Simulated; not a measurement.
**A point defect in Si: Al on a Si site**

A defect calculation: Al on a Si site in Si, supercell of 32 sites, in the charges 0, -1.

Program: an electronic-structure code. Level of theory: DFT PBE, scalar-relativistic, plane waves, PAW. These are calculated values, not measurements.

## Step 1: The system as given

The structure is cubic, space group Fd-3m (No. 227). Conventional cell: a = 5.444 Å, b = 5.444 Å, c = 5.444 Å, α = 90.00°, β = 90.00°, γ = 90.00°. Si (site symmetry -43m) is surrounded by 4 Si at 2.36 Å.

As a file:

```xyz
2
Lattice="0.0000 2.7219 2.7219 2.7219 0.0000 2.7219 2.7219 2.7219 0.0000" Properties=species:S:1:pos:R:3 pbc="T T T"
Si    4.0828    4.0828    4.0828
Si    2.7219    2.7219    2.7219
```

Source of the structure: the Materials Project (structure only).

## Step 2: Quick check of gap, pressure and forces

input.yaml reads:

```yaml
crystal:
  lattice:
    - [0.0, 2.72185119, 2.72185119]
    - [2.72185119, 0.0, 2.72185119]
    - [2.72185119, 2.72185119, 0.0]
  atoms:
    - { symbol: Si, position: [0.75, 0.75, 0.75] }
    - { symbol: Si, position: [0.5, 0.5, 0.5] }
basis:
  ecutwfc: 420
kpoints:
  mp_grid: { grid: [6, 6, 6] }
hamiltonian:
  xc: pbe
scf:
  occupations: { method: gaussian, width: 0.1 }
output:
  forces: true
  stress: true
  eigenvalues: true
```

The run is started by

```bash
$ dft run input.yaml --threads 4 --pin off --max-ram 8192MiB --backend cpu --events-out ev --progress --plain --runs-dir out
```

Log (excerpt; [...] marks lines left out):

```text
Warning: RAYON_NUM_THREADS=4 ignored (pool sized by the plan → 4); use --threads N
[...]
Pseudopotentials: kind: paw
Pseudopotential: Si, paw, valence charge 4, recommended cutoff 420 eV (normal), Si.paw
Functional definition: PBE
[...]
Crystal: 2 atoms, lattice volume = 40.330 Å³
Basis set: ecut = 420 eV, 749 PW (Γ), exchange–correlation on 54×54×54 points (8 copies of the dense FFT grid, shifted against one another)
Bands: 8, of which v1, the nominal top of the filled ones, is band 4 counted from 1 (3 counted from 0)
Symmetry: 48 space group operations
Space group: Fd-3m (ITA 227), of the structure as read, at distance tolerance 3.4e-5 Å
k-points: 16 of 216
[...]
SCF iter   6: F=-1271.594045 eV  HF=-1271.594045 eV  |F-HF|=1.82e-12  |Δ(HF+E_count)|=  5.77e-10  Δρ=8.14e-8  dr2=1.63e-12  ethr=3.90e-12  ⟨swp⟩=1.0  Hψ=384  notcnv=0
[...]
SCF converged after 6 iterations
Free energy (F): -1271.594045 eV
[...]
E sigma→0 (E₀):  -1271.594045 eV
Fermi energy:    6.515569 eV
[...]
--- Forces (eV/Å), atoms counted from 1 ---
  atom   1  Si     0.00000000     0.00000000    -0.00000000
  atom   2  Si    -0.00000000    -0.00000000    -0.00000000
[...]
--- Stress (GPa, compression-positive) ---
        1.405458       0.000000      -0.000000
        0.000000       1.405458      -0.000000
       -0.000000      -0.000000       1.405458
  P = ⅓ Tr σ = 1.4055 GPa (14.055 kbar)
--- Band table (eV; the first three rows and the last of 16) ---
  k-point 0: bands = ["-5.7515", "6.1624", "6.1624", "6.1624", "8.7170", "8.7170", "8.7170", "9.4446"]
[...]
```

Run time: 0.21 s. Hardware: 4 threads of Arm Neoverse V2, shared host; peak memory 0.26 GiB.

From the probe: pressure 1.4 GPa, largest force 0.00 eV/Å, gap on this mesh 0.72 eV. By this gap the next run takes a mesh of 8×8×8 and a smearing of 0.02 eV.

## Step 3: The relaxation

Changes to input.yaml since step 2:

```diff
@@ -11,3 +11,3 @@
 kpoints:
-  mp_grid: { grid: [6, 6, 6] }
+  mp_grid: { grid: [8, 8, 8] }
 hamiltonian:
@@ -15,3 +15,3 @@
 scf:
-  occupations: { method: gaussian, width: 0.1 }
+  occupations: { method: gaussian, width: 0.02 }
 output:
@@ -20 +20,6 @@
   eigenvalues: true
+relax:
+  adjacent_minimum: "off"
+  f_tol: 0.005
+  max_steps: 80
+  cell: { stress_tol: 0.05 }
```

The run is started by

```bash
$ dft run input.yaml --threads 4 --pin off --max-ram 8192MiB --backend cpu --events-out ev --progress --plain --runs-dir out
```

Log:

```text
Warning: RAYON_NUM_THREADS=4 ignored (pool sized by the plan → 4); use --threads N
Engine: dft, aarch64-unknown-linux-gnu
[... 3 set-up lines as earlier in the session ...]
  parameter kappa = 0.804
  parameter beta = 0.06672455060314922
  exchange = pbe_x(kappa = kappa, mu = beta*pi^2/3)
  correlation = pbe_c(beta = beta)
Crystal: 2 atoms, lattice volume = 40.330 Å³
Basis set: ecut = 420 eV, 749 PW (Γ), exchange–correlation on 54×54×54 points (8 copies of the dense FFT grid, shifted against one another)
Bands: 8, of which v1, the nominal top of the filled ones, is band 4 counted from 1 (3 counted from 0)
[... 2 set-up lines as earlier in the session ...]
k-points: 29 of 512
Non-local potential: Si, projectors of the file, l = 0: 2, l = 1: 2, l = 2: 2
PAW form: soft (Blöchl's): semilocal exchange-correlation on the pseudo side does not see the compensation charge
PAW one-centre angular grid: Si, 110 points (default); XC on 64 Gauss nodes
Initial density: superposition of atomic densities (neutral atoms: chi_scale 0, normalization atom), corrected by the library's trained network
Initial wavefunctions: pseudopotential atomic-orbital guess
Functional: x = pbe(κ = 0.804, μ = 0.2195149727645171), c = pbe(β = 0.06672455060314922)
SCF iter   1: F=—  HF=-1271.613622 eV  |F-HF|=—  |Δ(HF+E_count)|=         —  Δρ=1.14e-3  dr2=2.88e-4  ethr=1.77e-3  ⟨swp⟩=6.2  Hψ=2108  notcnv=0
preconditioner: auto → none  [insulator: Δε(μ)=0.625 eV  Ē_g=9.448 eV  σ=0.020 eV  W_gap=1.00  n_scr=8 (ndim 8)  ℏωp=16.5 eV  f_vac=0.000  D(μ)=0.00/eV (n_scr^D=0)  ε∞_Penn≈4.1]
SCF iter   2: F=—  HF=-1271.613993 eV  |F-HF|=—  |Δ(HF+E_count)|=   3.72e-4  Δρ=4.77e-4  dr2=4.71e-5  ethr=3.60e-6  ⟨swp⟩=2.1  Hψ=603  notcnv=0
SCF iter   3: F=—  HF=-1271.614035 eV  |F-HF|=—  |Δ(HF+E_count)|=   4.15e-5  Δρ=9.18e-5  dr2=2.16e-6  ethr=5.89e-7  ⟨swp⟩=2.1  Hψ=349  notcnv=0
SCF iter   4: F=—  HF=-1271.614036 eV  |F-HF|=—  |Δ(HF+E_count)|=   1.30e-6  Δρ=1.99e-5  dr2=1.20e-7  ethr=2.70e-8  ⟨swp⟩=2.0  Hψ=348  notcnv=0
iter 5 did not close the SCF: its close was put off for the readings that it lacked (scf_convergence_deferred on its scf_iter line)
SCF iter   5: F=-1271.614036 eV  HF=-1271.614036 eV  |F-HF|=8.12e-10  |Δ(HF+E_count)|=   2.68e-8  Δρ=2.52e-6  dr2=1.16e-9  ethr=1.50e-9  ⟨swp⟩=2.0  Hψ=348  notcnv=0
SCF iter   6: F=-1271.614036 eV  HF=-1271.614036 eV  |F-HF|=3.87e-12  |Δ(HF+E_count)|=  7.75e-10  Δρ=3.10e-7  dr2=2.45e-11  ethr=1.45e-11  ⟨swp⟩=1.1  Hψ=710  notcnv=0
SCF 1 converged in 6 iterations: F = -1271.614036 eV  dr2 = 2.45e-11
relax step   1: F+E_penalty+E_count = -1271.61403627 eV  Δ(F+E_penalty+E_count) = +0.000e0 eV  max|allowed force component| = 1.388e-17 eV/Å  Δτ_max = 0.0000 Å  P = +1.343 GPa  Ω = 40.330 Å³  (6 SCF iters, dr2 threshold 1.00e-7 eV, accepted)
[... 11 lines left out ...]
relax step   2: F+E_penalty+E_count = -1271.61628412 eV  Δ(F+E_penalty+E_count) = -2.248e-3 eV  max|allowed force component| = 5.320e-17 eV/Å  Δτ_max = 0.0000 Å  P = +0.318 GPa  Ω = 40.778 Å³  energy of the carried Pulay correction = -6.220e-5 eV  (4 SCF iters, dr2 threshold 2.00e-7 eV, accepted)
[... 7 lines left out ...]
relax step   3: F+E_penalty+E_count = -1271.61640766 eV  Δ(F+E_penalty+E_count) = -1.235e-4 eV  max|allowed force component| = 5.089e-17 eV/Å  Δτ_max = 0.0000 Å  P = +0.007 GPa  Ω = 40.919 Å³  energy of the carried Pulay correction = -8.164e-5 eV  (3 SCF iters, dr2 threshold 2.00e-7 eV, accepted)
[... 8 lines left out ...]
relax step   4: F+E_penalty+E_count = -1271.61649663 eV  Δ(F+E_penalty+E_count) = -8.897e-5 eV  max|allowed force component| = 4.857e-17 eV/Å  Δτ_max = 0.0000 Å  P = +0.012 GPa  Ω = 40.919 Å³  stress off target by 1.15e-2 GPa  SCF on the basis re-selected at this cell (its energy is not comparable with the rows above)  (4 SCF iters)
basis re-selected at this cell: Δ(F+E_penalty+E_count) = -8.897e-5 eV, ΔP = +0.004 GPa vs the last step (what re-selecting the basis moved, of the pressure what is left beyond the Pulay correction that the steps carried, after the strain that the cell walked since its last selection, with what the two solves' SCF thresholds leave and, on support functions, any second-order correction that the steps lacked; it is no measure of the basis error at this ecutwfc). This SCF's stress stands 1.15e-2 GPa from its target on what of the cell is left free (relax.cell.stress_tol is 5.00e-2 GPa) and its largest allowed force component is 4.86e-17 eV/Å (relax.f_tol is 5.00e-3 eV/Å): within both
SCF converged after 4 iterations
Free energy (F): -1271.616497 eV
Harris-Foulkes:  -1271.616497 eV  (|F-HF|=9.32e-12)
Internal energy: -1271.616497 eV  (E = F + TS)
E sigma→0 (E₀):  -1271.616497 eV
Fermi energy:    6.329239 eV
--- Per-component energies (eV) ---
  E_band       = 8.031159
  E_kinetic    = 80.156527
  E_local      = -56.161367  (includes V_loc(G=0)·N_el)
  E_nonlocal   = 51.743674
  E_hartree    = 15.187325
  E_xc         = -110.122673
  E_vxc        = -93.154806  (∫ρ·V_xc dr)
  E_paw        = -1025.533991  (= ΣΔE_a)
  E_vpaw       = -4.927528  (= ΣTr[D̂ρ^β])
  E_aug_tail   = 0.000013  (compensation charges beyond the density's cutoff)
  E_ewald      = -226.886004
  E_smearing   = -0.000000  (= −TS)
  E_closure    = 0.000000  (closes the sum)
  Σ components = -1271.616497   (vs F -1271.616497, Δ=0.00e0)
--- Forces (eV/Å), atoms counted from 1 ---
  atom   1  Si     0.00000000     0.00000000     0.00000000
  atom   2  Si    -0.00000000    -0.00000000    -0.00000000
  max |Σ_I F_I| component: 2.08e-17 eV/Å
--- Stress (GPa, compression-positive) ---
        0.011541       0.000000      -0.000000
        0.000000       0.011541       0.000000
       -0.000000       0.000000       0.011541
  P = ⅓ Tr σ = 0.0115 GPa (0.115 kbar)
--- Band table (eV; the first three rows and the last of 29) ---
  k-point 0: bands = ["-5.8086", "6.0052", "6.0052", "6.0052", "8.5564", "8.5564", "8.5564", "9.1216"]
  k-point 1: bands = ["-5.6083", "4.4126", "5.7223", "5.7223", "8.4404", "8.9720", "8.9720", "10.5251"]
  k-point 2: bands = ["-5.0242", "2.1175", "5.2593", "5.2593", "7.9566", "9.4903", "9.4903", "12.7442"]
  k-point 28: bands = ["-1.5884", "-1.5884", "2.2449", "2.2449", "10.2743", "10.2743", "10.9285", "10.9285"]
--- Relaxed structure (3 steps of the walk, 3 accepted, 1 SCFs on fresh bases) ---
  F+E_penalty+E_count = -1271.61649663 eV   max|allowed force component| = 4.857e-17 eV/Å   (the final SCF, on the basis selected at the relaxed cell)
  cell:  # Å, volume = 40.9189 Å³
    - [4.84060343125081e-34, 2.735046882091512, 2.735046882091512]
    - [2.735046882091512, 8.088903102221748e-34, 2.735046882091512]
    - [2.735046882091512, 2.735046882091512, -4.904295581662006e-34]
  atoms:
    - { symbol: Si, position: [0.75, 0.75, 0.75] }
    - { symbol: Si, position: [0.49999999999999994, 0.49999999999999994, 0.49999999999999994] }
```

It took 0.9 s on 4 threads of Arm Neoverse V2, shared host; peak memory 0.28 GiB.

The steps of the relaxation:

```csv
step,E - E(step 1) (eV/cell),largest force component (eV/Å),pressure (GPa),volume (Å³)
1,0.0000,0.0000,1.34,40.33
2,-0.0022,0.0000,0.32,40.78
3,-0.0024,0.0000,0.01,40.92
4,-0.0025,0.0000,0.01,40.92
```

Step 1 is the start. Step 4 repeats the geometry before it on a plane-wave basis chosen anew for that cell, so its energy need not be comparable with the rows above.

Lengths and angles in the start's conventional setting:

|  | before | after | change |
| --- | --- | --- | --- |
| a (Å) | 5.444 | 5.470 | +0.5 % |
| b (Å) | 5.444 | 5.470 | +0.5 % |
| c (Å) | 5.444 | 5.470 | +0.5 % |
| volume (Å³/atom) | 20.16 | 20.46 | +1.5 % |
| shortest distance (Å) | 2.357 | 2.369 | +0.5 % |
| space group (0.01 Å) | Fd-3m | Fd-3m | same |

The run keeps the 48 symmetry operations of the start, so it could not have lowered the symmetry.

## Step 4: A further run, with the input changed

Changes to input.yaml since step 3:

```diff
@@ -15,7 +15,7 @@
 scf:
-  occupations: { method: gaussian, width: 0.02 }
+  max_iter: 100
 output:
   forces: true
+  eigenvalues: true
   stress: true
-  eigenvalues: true
 relax:
```

The run is started by

```bash
$ dft run input.yaml --threads 4 --pin off --max-ram 8192MiB --backend cpu --events-out ev --progress --plain --runs-dir out
```

Log:

```text
Error: YAML parse error: `scf.occupations.method` is required: fixed only where the cell keeps a band gap throughout the run, explicit beside scf.occupations.values (under evaluate: without them), else a smearing such as fermi_dirac (scf.occupations.width is optional; its entry in the input reference gives the default)
```

It took 0.02 s on 4 threads of Arm Neoverse V2, shared host; peak memory 0.022 GiB.

## Step 5: Diagnosis

Nothing was computed: the input was turned down at the start. Its message: «`scf.occupations.method` is required: fixed only where the cell keeps a band gap throughout the run, explicit beside scf.occupations.values (under evaluate: without them) ...»

In the input, scf.occupations.method is missing; scf.occupations.width is missing. A block that this kind of run needs isn't there.

Remedy: set scf.occupations.method to gaussian and scf.occupations.width to 0.02.

## Step 6: Seeking the band edges of the host

input.yaml reads:

```yaml
crystal:
  lattice:
    - [0.0, 2.7350468821, 2.7350468821]
    - [2.7350468821, 0.0, 2.7350468821]
    - [2.7350468821, 2.7350468821, 0.0]
  atoms:
    - { symbol: Si, position: [0.75, 0.75, 0.75] }
    - { symbol: Si, position: [0.5, 0.5, 0.5] }
basis:
  ecutwfc: 420
  xc_grid: 2
kpoints:
  mp_grid: { grid: [8, 8, 8] }
  band_path: { path: [VBM, CBM], npoints: 2 }
hamiltonian:
  xc: pbe
scf:
  occupations: { method: gaussian, width: 0.01 }
output:
  forces: true
  stress: true
  eigenvalues: true
```

The run is started by

```bash
$ dft run input.yaml --threads 4 --pin off --max-ram 8192MiB --backend cpu --events-out ev --progress --plain --runs-dir out
```

Log (excerpt; [...] marks lines left out):

```text
[...]
SCF converged after 6 iterations
Free energy (F): -1271.616497 eV
[...]
E sigma→0 (E₀):  -1271.616497 eV
Fermi energy:    6.329399 eV
[...]
--- Forces (eV/Å), atoms counted from 1 ---
  atom   1  Si    -0.00000000    -0.00000000     0.00000000
  atom   2  Si    -0.00000000     0.00000000    -0.00000000
[...]
--- Stress (GPa, compression-positive) ---
        0.011548       0.000000      -0.000000
       -0.000000       0.011548      -0.000000
       -0.000000      -0.000000       0.011548
  P = ⅓ Tr σ = 0.0115 GPa (0.115 kbar)
--- Band table (eV; the first three rows and the last of 29) ---
  k-point 0: bands = ["-5.8086", "6.0052", "6.0052", "6.0052", "8.5564", "8.5564", "8.5564", "9.1216"]
[...]
```

Wall time 0.77 s (4 threads of Arm Neoverse V2, shared host); peak memory 0.27 GiB.

bands.tsv puts the valence top at k = (0.000, 0.000, 0.000) and the conduction bottom at (0.000, 0.419, 0.419) (fractions of the reciprocal vectors), 0.608 eV apart.

## Step 7: Dielectric tensors of the host

input.yaml reads:

```yaml
crystal:
  lattice:
    - [0.0, 2.7350468821, 2.7350468821]
    - [2.7350468821, 0.0, 2.7350468821]
    - [2.7350468821, 2.7350468821, 0.0]
  atoms:
    - { symbol: Si, position: [0.75, 0.75, 0.75] }
    - { symbol: Si, position: [0.5, 0.5, 0.5] }
basis:
  ecutwfc: 420
kpoints:
  mp_grid: { grid: [8, 8, 8] }
hamiltonian:
  xc: pbe
scf:
  occupations: { method: fixed }
output: {}
phonons:
  method: dfpt
  dielectric: true
  rigid_motions: translations
```

The run is started by

```bash
$ dft run input.yaml --threads 4 --pin off --max-ram 8192MiB --backend cpu --events-out ev --progress --plain --runs-dir out
```

Log:

```text
Warning: RAYON_NUM_THREADS=4 ignored (pool sized by the plan → 4); use --threads N
[... 8 set-up lines as earlier in the session ...]
Crystal: 2 atoms, lattice volume = 40.919 Å³
Basis set: ecut = 420 eV, 821 PW (Γ), exchange–correlation on 64×64×64 points (8 copies of the dense FFT grid, shifted against one another)
Bands: 8, of which v1, the nominal top of the filled ones, is band 4 counted from 1 (3 counted from 0)
[... 1 set-up line as earlier in the session ...]
k-points: 95 of 512 (irreducible under 4 space group operations, time reversal used)
[... 6 set-up lines as earlier in the session ...]
SCF iter   1: F=—  HF=-1271.616113 eV  |F-HF|=—  |Δ(HF+E_count)|=         —  Δρ=1.24e-3  dr2=3.95e-4  ethr=1.77e-3  ⟨swp⟩=4.3  Hψ=5471  notcnv=0  defer=169
preconditioner: auto → none  [insulator: Δε(μ)=0.647 eV  Ē_g=9.378 eV  n_scr=8 (ndim 8)  ℏωp=16.4 eV  f_vac=0.000  ε∞_Penn≈4.1]
SCF iter   2: F=—  HF=-1271.616449 eV  |F-HF|=—  |Δ(HF+E_count)|=   3.37e-4  Δρ=5.14e-4  dr2=6.09e-5  ethr=4.94e-6  ⟨swp⟩=2.1  Hψ=2020  notcnv=0  defer=181
SCF iter   3: F=—  HF=-1271.616495 eV  |F-HF|=—  |Δ(HF+E_count)|=   4.58e-5  Δρ=9.36e-5  dr2=2.27e-6  ethr=7.62e-7  ⟨swp⟩=2.0  Hψ=1140  notcnv=0  defer=169
SCF iter   4: F=—  HF=-1271.616497 eV  |F-HF|=—  |Δ(HF+E_count)|=   1.91e-6  Δρ=1.22e-5  dr2=4.08e-8  ethr=2.84e-8  ⟨swp⟩=2.0  Hψ=1140  notcnv=0  defer=56
SCF iter   5: F=—  HF=-1271.616497 eV  |F-HF|=—  |Δ(HF+E_count)|=   5.40e-7  Δρ=1.04e-6  dr2=1.69e-10  ethr=5.10e-10  ⟨swp⟩=2.9  Hψ=1160  notcnv=0  defer=26
SCF iter   6: F=-1271.616497 eV  HF=-1271.616497 eV  |F-HF|=2.27e-13  |Δ(HF+E_count)|=  3.77e-10  Δρ=2.66e-8  dr2=2.56e-13  ethr=1.25e-12  ⟨swp⟩=7.6  Hψ=4776  notcnv=0
SCF 1 converged in 6 iterations: F = -1271.616497 eV  dr2 = 2.56e-13
NSCF: frozen V_eff on 34 k-points
DFPT response loops at Γ: preconditioner auto → none (the input reference at scf.mixing.eps_inf says where Resta's filter doesn't serve); β = 0.50; Broyden in place of MSR1
── the response to a field inside a basis, on 8×8×8 k-points: an SCF that follows is theirs, and a resumed run solves both again ──
Bands: 5, of which v1, the nominal top of the filled ones, is band 4 counted from 1 (3 counted from 0)
k-points: 60 of 512 (irreducible under 12 space group operations)
Initial density: handed on by an earlier stage of this run
Initial wavefunctions: pseudopotential atomic-orbital guess (no wavefunctions were taken with the density)
Eigensolver: Dense (60 Hₖ)
SCF iter   1: F=—  HF=-1271.620017 eV  |F-HF|=—  |Δ(HF+E_count)|=         —  Δρ=1.12e-4  dr2=5.61e-6  ethr=1.00e-1
preconditioner: auto → none  [insulator: Δε(μ)=0.852 eV  Ē_g=7.181 eV  n_scr=8 (ndim 8)  ℏωp=16.4 eV  f_vac=0.000  ε∞_Penn≈6.2]
SCF iter   2: F=—  HF=-1271.620017 eV  |F-HF|=—  |Δ(HF+E_count)|=   5.86e-7  Δρ=4.77e-5  dr2=8.75e-7  ethr=7.01e-8
SCF iter   3: F=-1271.620017 eV  HF=-1271.620017 eV  |F-HF|=5.27e-9  |Δ(HF+E_count)|=   5.91e-8  Δρ=4.87e-6  dr2=5.78e-9  ethr=1.09e-8
SCF 1 converged in 3 iterations: F = -1271.620017 eV  dr2 = 5.78e-9
DFPT response loops at Γ: mixed as the last ones told, above
WARN: field response: ε∞ stands inside a basis, on 8×8×8 points; the force constants stand on the 8×8×8 k-mesh, whose period is 11.16 times the interband length at k = (0.0000, 0.0000, 0.0000), direct gap 2.551 eV, under 14: take them and everything formed from them as unconverged, and compare with a denser kpoints.mp_grid
SCF converged after 6 iterations
Free energy (F): -1271.616497 eV
Harris-Foulkes:  -1271.616497 eV  (|F-HF|=2.27e-13)
Internal energy: -1271.616497 eV  (E = F + TS)
E sigma→0 (E₀):  -1271.616497 eV
Fermi energy:    6.005167 eV
--- Per-component energies (eV) ---
  E_band       = 8.031158
  E_kinetic    = 80.156525
  E_local      = -56.161364  (includes V_loc(G=0)·N_el)
  E_nonlocal   = 51.743673
  E_hartree    = 15.187323
  E_xc         = -110.122672
  E_vxc        = -93.154805  (∫ρ·V_xc dr)
  E_paw        = -1025.533991  (= ΣΔE_a)
  E_vpaw       = -4.927527  (= ΣTr[D̂ρ^β])
  E_aug_tail   = 0.000013  (compensation charges beyond the density's cutoff)
  E_ewald      = -226.886004
  E_smearing   = -0.000000  (= −TS)
  E_closure    = 0.000000  (closes the sum)
  Σ components = -1271.616497   (vs F -1271.616497, Δ=0.00e0)
--- Band table (eV; the first three rows and the last of 95) ---
  k-point 0: bands = ["-5.8086", "6.0052", "6.0052", "6.0052", "8.5564", "8.5564", "8.5564", "9.1216"]
  k-point 1: bands = ["-5.6083", "4.4126", "5.7223", "5.7223", "8.4404", "8.9720", "8.9720", "10.5251"]
  k-point 2: bands = ["-5.0242", "2.1175", "5.2593", "5.2593", "7.9566", "9.4903", "9.4903", "12.7442"]
  k-point 94: bands = ["-1.5884", "-1.5884", "2.2449", "2.2449", "10.2743", "10.2743", "10.9285", "10.9285"]
--- Phonons (Γ-DFPT): 1 representative perturbation + reference, on 95 of 512 k-points (Σ response iterations 3) ---
  k mesh reduced under 4 symmetry operations, with k and −k counted as one. Each operation leaves every solved perturbation unchanged. A smaller set is not considered because the run solves the response to a homogeneous field
  ASR residual: 1.219e-6 → 0.000e0 eV/Å²; symmetrization residual: 3.357e-14 eV/Å²
  ASR residual per site (eV/Å²): 1.22e-6 1.22e-6
  Γ frequencies (cm⁻¹): 0.00 0.00 0.00 502.96 502.96 502.96
  ε∞ (high-frequency dielectric tensor):
       12.982324    -0.000000    -0.000000
       -0.000000    12.982324     0.000000
       -0.000000     0.000000    12.982324
  ε⁰ (static dielectric tensor: ions relaxed, cell fixed):
       12.982324    -0.000000    -0.000000
       -0.000000    12.982324     0.000000
       -0.000000     0.000000    12.982324
  ε⁰ − ε∞ (ionic part):
        0.000000     0.000000    -0.000000
        0.000000     0.000000     0.000000
       -0.000000     0.000000     0.000000
  softest optical mode at Γ: 502.96 cm⁻¹; the repairs (sum rule, projections) moved no ω² at Γ by more than (0.11 cm⁻¹)²
  Born effective charges Z* (e; rows j = field, columns β = displacement):
    site 0:
         0.00000    0.00000    0.00000
        -0.00000    0.00000    0.00000
        -0.00000   -0.00000    0.00000
    site 1:
         0.00000   -0.00000   -0.00000
         0.00000    0.00000   -0.00000
         0.00000    0.00000    0.00000
  Z* charge neutrality: 8.703e-4 e pre-enforcement
  solved inside a basis spanned on kpoints, on 8×8×8 k-points, its susceptibility summed on 12×12×12: ε∞ is read to err by 4.4e-2, Z* by 4.7e-3 e (field_mesh: kpoints solves on kpoints)
  optical modes at Γ without the LO–TO term, one row a degenerate level:
      ω (cm⁻¹)  modes    IR ((D/Å)²/amu)
        502.96      3             0.0000
  optical modes at Γ + LO–TO along q̂ = [1.0000, 0.0000, 0.0000]:
      ω (cm⁻¹)  modes    IR ((D/Å)²/amu)
        502.96      3             0.0000
  optical modes at Γ + LO–TO along q̂ = [0.0000, 1.0000, 0.0000]:
      ω (cm⁻¹)  modes    IR ((D/Å)²/amu)
        502.96      3             0.0000
  optical modes at Γ + LO–TO along q̂ = [0.0000, 0.0000, 1.0000]:
      ω (cm⁻¹)  modes    IR ((D/Å)²/amu)
        502.96      3             0.0000
```

Run time: 4.8 s. Hardware: 4 threads of Arm Neoverse V2, shared host; peak memory 0.43 GiB.

The static tensor (mean 12.98) goes into the defect inputs, where it screens the image charges.

[end of part 1 of 4]
